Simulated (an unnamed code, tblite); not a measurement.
CdH$_{2}$O$_{2}$: GFN1-xTB, run from Python

These are simulated results from tblite 0.8.0, not measurements. The cell began as a measured structure and was relaxed with r2SCAN in plane waves (unnamed code). All runs are without spin polarisation.

Space group Cm (No. 8), monoclinic; a = 6.575 Å, b = 10.226 Å, c = 3.428 Å, β = 120.0° in the conventional setting, 9.98 Å³ an atom. Cd has 6 O at 2.25–2.44 Å; H has 1 O at 0.98 Å; H has 1 O at 0.96 Å; H has 1 O at 0.97 Å; O has 1 H at 0.96 Å and 4 Cd at 2.37–2.44 Å; O has 1 H at 0.98 Å and 3 Cd at 2.25–2.28 Å; O has 1 H at 0.97 Å and 2 Cd at 2.37 Å.

tblite solves periodic systems at the zone centre alone, so the script builds a cluster of 2×1×3 conventional cells (120 atoms), which folds in a coarse mesh of k points.

Input script:

```python
import json
from ase import Atoms
from ase.build import make_supercell
from ase.units import Bohr, GPa, Hartree
from tblite.interface import Calculator

atoms = Atoms(['Cd', 'Cd', 'H', 'H', 'H', 'H', 'O', 'O', 'O', 'O'],
              cell=[[3.36075328, -5.1129427, -0.04600223], [3.36075328, 5.1129427, -0.04600223], [-1.78066853, 0.0, 2.92913668]],
              scaled_positions=[[0.128634453, 0.822711992, -0.017021583], [0.822711992, 0.128634453, -0.017021583], [0.353426803, 0.635483793, 0.506597635], [0.635483793, 0.353426803, 0.506597635], [0.694381106, 0.694381106, 0.205063184], [0.300789446, 0.300789446, 0.649666583], [0.863797801, 0.863797801, 0.380795071], [0.37419854, 0.812992803, 0.603903765], [0.812992803, 0.37419854, 0.603903765], [0.287583264, 0.287583264, 0.354515528]],
              pbc=True)
cluster = make_supercell(atoms, [[2, 2, 4], [1, -1, 0], [0, 0, -3]])
calc = Calculator('GFN1-xTB', cluster.numbers, cluster.positions / Bohr, lattice=cluster.cell[:] / Bohr, periodic=cluster.pbc)
calc.set('temperature', 0.02 / Hartree)
calc.set('max-iter', 150)
res = calc.singlepoint()
levels = res.get('orbital-energies') * Hartree
nv = round(res.get('orbital-occupations').sum() / 2)
cells = len(cluster) // len(atoms)
out = {'energy_per_cell': res.get('energy') * Hartree / cells, 'homo': levels[nv - 1], 'lumo': levels[nv],
       'stress': (-res.get('virial') * Hartree / cluster.get_volume() / GPa).tolist(), 'charges': res.get('charges')[:len(atoms)].tolist(), 'electrons': 2 * nv / cells}
json.dump(out, open('results.json', 'w'))
for key, value in out.items():
    print(key, value)
```

Command: `python run.py`.

What it printed:

```
------------------------------------------------------------
  cycle        total energy    energy error   density error
------------------------------------------------------------
      1     -235.6489178821  -2.3607766E+02   8.8393401E-01
      2     -199.2076601860   3.6441258E+01   7.9482811E-01
      3     -250.8442353786  -5.1636575E+01   4.6367821E-01
      4     -269.5372317972  -1.8692996E+01   1.0536812E-01
      5     -270.2216083143  -6.8437652E-01   3.1537311E-02
      6     -270.2215044415   1.0387282E-04   2.1799477E-02
      7     -270.2117462485   9.7581930E-03   1.4308608E-02
      8     -270.2282278638  -1.6481615E-02   1.6653119E-03
      9     -270.2282528164  -2.4952617E-05   1.0699334E-03
     10     -270.2282448673   7.9491562E-06   5.5454061E-04
     11     -270.2282536659  -8.7985779E-06   3.3677890E-04
     12     -270.2282616674  -8.0015653E-06   4.4640973E-05
     13     -270.2282617506  -8.3214900E-08   2.5437473E-05
     14     -270.2282617541  -3.4372079E-09   5.9847079E-06
------------------------------------------------------------

energy_per_cell -612.7737954403201
homo -16.622751085231283
lumo -15.82443159629723
stress [[3.715954381332371, 7.568347630359469e-07, -1.4285914496529823], [7.568347627847576e-07, 3.6042153712368523, -4.2350421782878346e-07], [-1.4285914496529823, -4.235042178974889e-07, 5.534254669884719]]
charges [0.24854792807984205, 0.24855049132216323, 0.38555018296276894, 0.3855497898536112, 0.3568753393243636, 0.371215633931519, -0.463387055236806, -0.4676048948370046, -0.4676061214533189, -0.5975117966293797]
electrons 32.0
```

The cycle table is in hartree for the whole cluster, and the lines after it are in eV (the energy for one cell). The printed stress is in GPa and positive in compression, and the pressure is its mean diagonal.

GFN1-xTB gives a gap of 0.80 eV. On the same cell, plane-wave PBE (unnamed code, 6×6×8 k points and the special points) gives a gap of 1.79 eV and r2SCAN a gap of 2.31 eV; on shared hosts these took about 35 and 75 core-seconds on the 10-atom cell. Semilocal gaps usually lie below measured ones. xTB was fitted to molecules, so gaps, charges and pressures of solids can be far off, and the gap also depends on the size of the cluster.

The same script was run on cells scaled at fixed shape and fractional coordinates:

```
volume (Å³/atom)  energy (meV/atom)  pressure (GPa, positive in compression)  gap (eV)
            8.78               74.1                                    16.67      1.16
            9.38               25.6                                     9.63      0.95
            9.98                0.0                                     4.28      0.80
           10.58               -8.0                                     0.15      0.68
           11.18               -2.3                                    -3.08      0.59
```

A Birch-Murnaghan fit puts the minimum at 10.61 Å³/atom, 6.2 % above the given cell, with a bulk modulus of 63.5 GPa at fixed shape.

xTB was fitted mostly to molecules, and a small cluster samples few k points, so gaps, pressures and kinks along a curve can be far from a solid's.

Spin-orbit coupling is left out.
